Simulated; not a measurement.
# ZnSe: energy over the lattice constants a and c

How does the energy of ZnSe (P4/nmm, No. 129; 4 atoms in the cell) change over two coordinates at once? A grid of runs gives the map.

Method: DFT LDA, scalar-relativistic, plane waves, PAW.

1 further run of the same task is left out (set aside as unsound or not needed).

## 1. The starting structure

It takes space group P4/nmm (No. 129, tetragonal). Conventional cell: a = 3.983 Å, b = 3.983 Å, c = 5.256 Å, α = 90.00°, β = 90.00°, γ = 90.00°. Zn (site symmetry -4m2) has 4 Se at 2.48 Å and 4 Zn at 2.82 Å as nearest neighbours. Se (site symmetry 4mm) has 4 Zn at 2.48 Å as nearest neighbours.

Structure file:

```xyz
4
Lattice="3.9828 0.0000 0.0000 0.0000 3.9828 0.0000 0.0000 0.0000 5.2564" Properties=species:S:1:pos:R:3 pbc="T T T"
Zn    0.0000    0.0000    0.0000
Zn    1.9914    1.9914    0.0000
Se    0.0000    1.9914    1.4700
Se    1.9914    0.0000    3.7864
```

It goes back to an entry of the Materials Project, which need not be the stable form.

This cell was relaxed beforehand with the same method: volume 20.85 Å³/atom, gap on the mesh 1.56 eV.

## 2. The grid

The energy is mapped over the lattice constants a and c of the conventional cell.

The axes are (1) lattice constant a (and b): 5 values from 3.704 to 4.262 Å; (2) lattice constant c: 5 values from 4.626 to 5.887 Å.

Nothing else is relaxed (fractional coordinates fixed). Energies count from the relaxed crystal. Points are written as (first, second).

Below, 8 of the grid's runs; all are launched alike.

## 3. Point (4.262 Å, 5.256 Å)

Contents of input.yaml:

```yaml
crystal:
  lattice:
    - [4.2616, 0.0, 0.0]
    - [0.0, 4.2616, 0.0]
    - [0.0, 0.0, 5.2564395555]
  atoms:
    - { symbol: Zn, position: [0.0, 0.0, 0.0] }
    - { symbol: Zn, position: [0.5, 0.5, 0.0] }
    - { symbol: Se, position: [0.0, 0.5, 0.2796655406] }
    - { symbol: Se, position: [0.5, 0.0, 0.7203344594] }
basis:
  ecutwfc: 520.0
kpoints:
  mp_grid: { grid: [8, 8, 6] }
hamiltonian:
  xc: lda
scf:
  occupations: { method: gaussian, width: 0.05 }
output:
  forces: true
  stress: true
  eigenvalues: true
```

Command:

```bash
$ dft run input.yaml --threads 1 --pin off --max-ram 2048MiB --backend cpu --events-out ev --progress --plain --runs-dir out
```

Output, shortened:

```text
Warning: RAYON_NUM_THREADS=1 ignored (pool sized by the plan → 1); use --threads N
[...]
Pseudopotentials: kind: paw
Pseudopotential: Zn, paw, valence charge 12, recommended cutoff 420 eV (normal), Zn.paw
Pseudopotential: Se, paw, valence charge 16, recommended cutoff 420 eV (normal), Se.paw
Functional definition: SPW92
[...]
Crystal: 4 atoms, lattice volume = 95.463 Å³
Basis set: ecut = 520 eV, 2563 PW (Γ)
Bands: 34, of which v1, the nominal top of the filled ones, is band 28 counted from 1 (27 counted from 0)
Symmetry: 16 space group operations
Space group: P4/nmm (ITA 129), of the structure as read, at distance tolerance 4.6e-5 Å
k-points: 60 of 384
[...]
SCF iter   1: F=—  HF=-17260.646710 eV  |F-HF|=—  |Δ(HF+E_count)|=         —  Δρ=4.58e-3  dr2=1.18e-2  ethr=1.77e-3  ⟨swp⟩=6.4  Hψ=8838  notcnv=0
[...]
SCF iter   8: F=-17260.642869 eV  HF=-17260.642869 eV  |F-HF|=4.17e-9  |Δ(HF+E_count)|=   2.07e-8  Δρ=2.71e-6  dr2=8.78e-9  ethr=1.79e-10  ⟨swp⟩=6.5  Hψ=8156  notcnv=0
[...]
SCF converged after 8 iterations
Free energy (F): -17260.642869 eV
[...]
E sigma→0 (E₀):  -17260.642869 eV
Fermi energy:    6.383475 eV
[...]
--- Forces (eV/Å), atoms counted from 1 ---
  atom   1  Zn     0.00000000     0.00000000    -0.00000000
  atom   2  Zn     0.00000000     0.00000000     0.00000000
  atom   3  Se     0.00000000     0.00000000    -0.91602642
  atom   4  Se     0.00000000     0.00000000     0.91602642
[...]
--- Stress (GPa, compression-positive) ---
       -8.310603       0.000000       0.000000
        0.000000      -8.310603       0.000000
        0.000000       0.000000      -5.725758
  P = ⅓ Tr σ = -7.4490 GPa (-74.490 kbar)
--- Band table (eV; the first three rows and the last of 60) ---
[...]
```

Run time: 12 s. Hardware: 1 thread of Intel Xeon Platinum 8259CL at 2.50GHz (Skylake/Cascade Lake), shared host; peak memory 0.53 GiB.

That is 88 meV/atom from the zero.

## 4. The run at (3.843 Å, 5.256 Å)

Edit input.yaml of step 3 so:

```diff
@@ -2,4 +2,4 @@
   lattice:
-    - [4.2616, 0.0, 0.0]
-    - [0.0, 4.2616, 0.0]
+    - [3.8434, 0.0, 0.0]
+    - [0.0, 3.8434, 0.0]
     - [0.0, 0.0, 5.2564395555]
@@ -22 +22,5 @@
   eigenvalues: true
+  write_density: true
+  write_potential: true
+  elf: true
+  volumetric_format: npy
```

Command:

```bash
$ dft run input.yaml --threads 1 --pin off --max-ram 2048MiB --backend cpu --events-out ev --progress --plain --runs-dir out
```

Output:

```text
[... 32 lines left out ...]
SCF 1 converged in 7 iterations: F = -17260.880388 eV  dr2 = 5.21e-8
SCF converged after 7 iterations
Free energy (F): -17260.880388 eV
Harris-Foulkes:  -17260.880388 eV  (|F-HF|=3.20e-10)
Internal energy: -17260.880388 eV  (E = F + TS)
E sigma→0 (E₀):  -17260.880388 eV
Fermi energy:    9.746762 eV
--- Per-component energies (eV) ---
  E_band       = -687.418686
  E_kinetic    = 507.225164
  E_local      = -8510.779146  (includes V_loc(G=0)·N_el)
  E_nonlocal   = 55.375100
  E_hartree    = 3968.206227
  E_xc         = -481.932873
  E_vxc        = -308.719695  (∫ρ·V_xc dr)
  E_paw        = -7165.167730  (= ΣΔE_a)
  E_vpaw       = -366.935087  (= ΣTr[D̂ρ^β])
  E_aug_tail   = -0.000393  (compensation charges beyond the density's cutoff)
  E_ewald      = -5641.355743
  E_core_change = 7.549007  (= ΣΔE_core)
  E_smearing   = -0.000000  (= −TS)
  E_closure    = -0.000000  (closes the sum)
  Σ components = -17260.880388   (vs F -17260.880388, Δ=0.00e0)
--- Forces (eV/Å), atoms counted from 1 ---
  atom   1  Zn     0.00000000     0.00000000     0.00000000
  atom   2  Zn     0.00000000     0.00000000    -0.00000000
  atom   3  Se     0.00000000     0.00000000     0.68384507
  atom   4  Se    -0.00000000     0.00000000    -0.68384507
  max |Σ_I F_I| component: 0.00e0 eV/Å
--- Stress (GPa, compression-positive) ---
        6.880371       0.000000       0.000000
        0.000000       6.880371       0.000000
        0.000000       0.000000       5.122420
  P = ⅓ Tr σ = 6.2944 GPa (62.944 kbar)
--- Band table (eV; the first three rows and the last of 60) ---
  k-point 0: bands = ["-38.5682", "-38.5682", "-38.5672", "-38.5672", "-38.5669", "-38.5665", "-38.5571", "-38.5567", "-38.5515", "-38.5508", "-5.5965", "-3.9808", "0.9446", "1.0627", "1.2166", "1.2166", "1.3220", "1.7834", "1.7834", "1.9281", "2.0380", "2.3370", "3.7179", "5.8209", "5.8209", "8.5323", "8.9043", "8.9043", "10.5882", "10.7330", "11.3407", "14.1531", "14.1531", "14.6174"]
  k-point 1: bands = ["-38.5681", "-38.5681", "-38.5672", "-38.5672", "-38.5669", "-38.5665", "-38.5571", "-38.5567", "-38.5515", "-38.5509", "-5.5179", "-4.1031", "0.9530", "1.0628", "1.2091", "1.2091", "1.2865", "1.7846", "1.7846", "1.9304", "2.0379", "2.3370", "3.9091", "5.9219", "5.9219", "8.0011", "8.6782", "8.6782", "10.8134", "10.9809", "11.8474", "14.2218", "14.4515", "14.4515"]
  k-point 2: bands = ["-38.5680", "-38.5680", "-38.5673", "-38.5673", "-38.5669", "-38.5666", "-38.5570", "-38.5568", "-38.5514", "-38.5509", "-5.3056", "-4.4000", "0.9745", "1.0630", "1.1943", "1.1943", "1.2218", "1.7870", "1.7870", "1.9351", "2.0379", "2.3370", "4.3345", "6.1691", "6.1691", "7.1907", "8.2112", "8.2112", "11.0104", "11.6679", "12.8852", "13.5409", "15.1071", "15.1071"]
  k-point 59: bands = ["-38.5681", "-38.5681", "-38.5675", "-38.5675", "-38.5664", "-38.5664", "-38.5561", "-38.5561", "-38.5514", "-38.5514", "-4.0589", "-4.0589", "0.9530", "0.9530", "1.6101", "1.6101", "1.7383", "1.7383", "1.8197", "1.8197", "1.9308", "1.9308", "4.1863", "4.1863", "4.9444", "4.9444", "5.2277", "5.2277", "13.7485", "13.7485", "14.4287", "14.4287", "16.9207", "16.9207"]
```

Run time: 12 s. Hardware: 1 thread of Intel Xeon Platinum 8259CL at 2.50GHz (Skylake/Cascade Lake), shared host; peak memory 0.5 GiB.

Density in a lattice plane of the grid's cell (edges 3.84 and 5.26 Å, at 0.000 of the third edge), which holds Zn and Se.

Values in e/Å³, 12 rows by 8 columns:
```
 7.67  1.75  0.43  0.44  0.50  0.44  0.43  1.75
 0.55  0.42  0.53  1.41  3.87  1.41  0.53  0.42
 0.14  0.22  0.63  6.65 35.53  6.65  0.63  0.22
 0.07  0.14  0.52  4.67 21.98  4.67  0.52  0.14
 0.04  0.08  0.27  0.85  1.71  0.85  0.27  0.08
 0.03  0.04  0.10  0.24  0.33  0.24  0.10  0.04
 0.04  0.04  0.04  0.06  0.08  0.06  0.04  0.04
 0.07  0.05  0.04  0.03  0.03  0.03  0.04  0.05
 0.14  0.11  0.06  0.03  0.02  0.03  0.06  0.11
 0.55  0.33  0.12  0.05  0.03  0.05  0.12  0.33
 7.67  1.74  0.25  0.10  0.07  0.10  0.25  1.74
45.84  6.10  0.42  0.19  0.14  0.19  0.42  6.10
```
Columns run along the first of these edges and rows up along the second, over one cell in 8 and 12 even steps from the bottom left corner. Atoms in the plane (fractional): Zn at (0.00, 0.00), Se at (0.50, 0.72).

ELF in the same plane.

Ten even steps from ' ' (0.00) to '@' (0.87):
```
      ..::--==++++++++++==--::..    
    ..::--++**##########**++--::..  
..::::--++##%%%%######%%%%##++--::::
::::::==##%%%%##++==++##%%%%##==::::
..::--**%%%%%%++::..::++%%%%%%**--::
..::==**%%@@%%**::..::**%%@@%%**==::
  ..--**%%@@@@%%**++**%%@@@@%%**--..
    ::++##@@@@@@@@@@@@@@@@@@##++::  
    ..--**%%@@@@@@@@@@@@@@%%**--..  
      ..--++##%%@@@@@@%%##++--..    
          ::==**######**==::        
            ....::--::....          
                                    
......                          ....
..........                  ........
::::::......              ......::::
..::::::::....          ....::::::::
    ..::::..................::::..  
      ..::::::::::::::::::::::..    
      ..::::--------------::::..    
```
Columns run along the first of these edges and rows up along the second, over one cell in 18 and 20 even steps from the bottom left corner. Atoms in the plane (fractional): Zn at (0.00, 0.00), Se at (0.50, 0.72).

Both are smooth fields of the valence electrons: close to the nuclei they are not physical.

Maxima of ELF outside the ion cores: 0.87 beside Se, off the lines to its neighbours, 0.9 Å from Se.

That is 29 meV/atom from the zero.

## 5. Grid point (4.262 Å, 5.572 Å)

Edit input.yaml of step 4 so:

```diff
@@ -2,5 +2,5 @@
   lattice:
-    - [3.8434, 0.0, 0.0]
-    - [0.0, 3.8434, 0.0]
-    - [0.0, 0.0, 5.2564395555]
+    - [4.2616, 0.0, 0.0]
+    - [0.0, 4.2616, 0.0]
+    - [0.0, 0.0, 5.5718]
   atoms:
@@ -22,5 +22 @@
   eigenvalues: true
-  write_density: true
-  write_potential: true
-  elf: true
-  volumetric_format: npy
```

Command:

```bash
$ dft run input.yaml --threads 1 --pin off --max-ram 2048MiB --backend cpu --events-out ev --progress --plain --runs-dir out
```

Output, shortened:

```text
Warning: RAYON_NUM_THREADS=1 ignored (pool sized by the plan → 1); use --threads N
[...]
[... 4 set-up lines as earlier in the session ...]
[...]
Crystal: 4 atoms, lattice volume = 101.191 Å³
Basis set: ecut = 520 eV, 2717 PW (Γ)
Bands: 34, of which v1, the nominal top of the filled ones, is band 28 counted from 1 (27 counted from 0)
[... 1 set-up line as earlier in the session ...]
Space group: P4/nmm (ITA 129), of the structure as read, at distance tolerance 4.7e-5 Å
k-points: 60 of 384
[...]
SCF iter   1: F=—  HF=-17260.389743 eV  |F-HF|=—  |Δ(HF+E_count)|=         —  Δρ=4.56e-3  dr2=1.21e-2  ethr=1.77e-3  ⟨swp⟩=6.1  Hψ=8707  notcnv=0
[...]
SCF iter   7: F=-17260.385995 eV  HF=-17260.385995 eV  |F-HF|=3.67e-8  |Δ(HF+E_count)|=   5.96e-7  Δρ=5.87e-6  dr2=5.24e-8  ethr=1.79e-10  ⟨swp⟩=6.0  Hψ=8751  notcnv=0
[...]
SCF converged after 7 iterations
Free energy (F): -17260.385995 eV
[...]
E sigma→0 (E₀):  -17260.385995 eV
Fermi energy:    5.763517 eV
[...]
--- Forces (eV/Å), atoms counted from 1 ---
  atom   1  Zn     0.00000000     0.00000000     0.00000000
  atom   2  Zn     0.00000000     0.00000000     0.00000000
  atom   3  Se     0.00000000     0.00000000    -1.46446087
  atom   4  Se     0.00000000     0.00000000     1.46446087
[...]
--- Stress (GPa, compression-positive) ---
       -9.430453       0.000000       0.000000
        0.000000      -9.430453       0.000000
        0.000000       0.000000      -8.596461
  P = ⅓ Tr σ = -9.1525 GPa (-91.525 kbar)
--- Band table (eV; the first three rows and the last of 60) ---
[...]
```

Run time: 13 s. Hardware: 1 thread of Intel Xeon Platinum 8259CL at 2.50GHz (Skylake/Cascade Lake), shared host; peak memory 0.55 GiB.

That is 153 meV/atom from the zero.

[end of part 1 of 2]
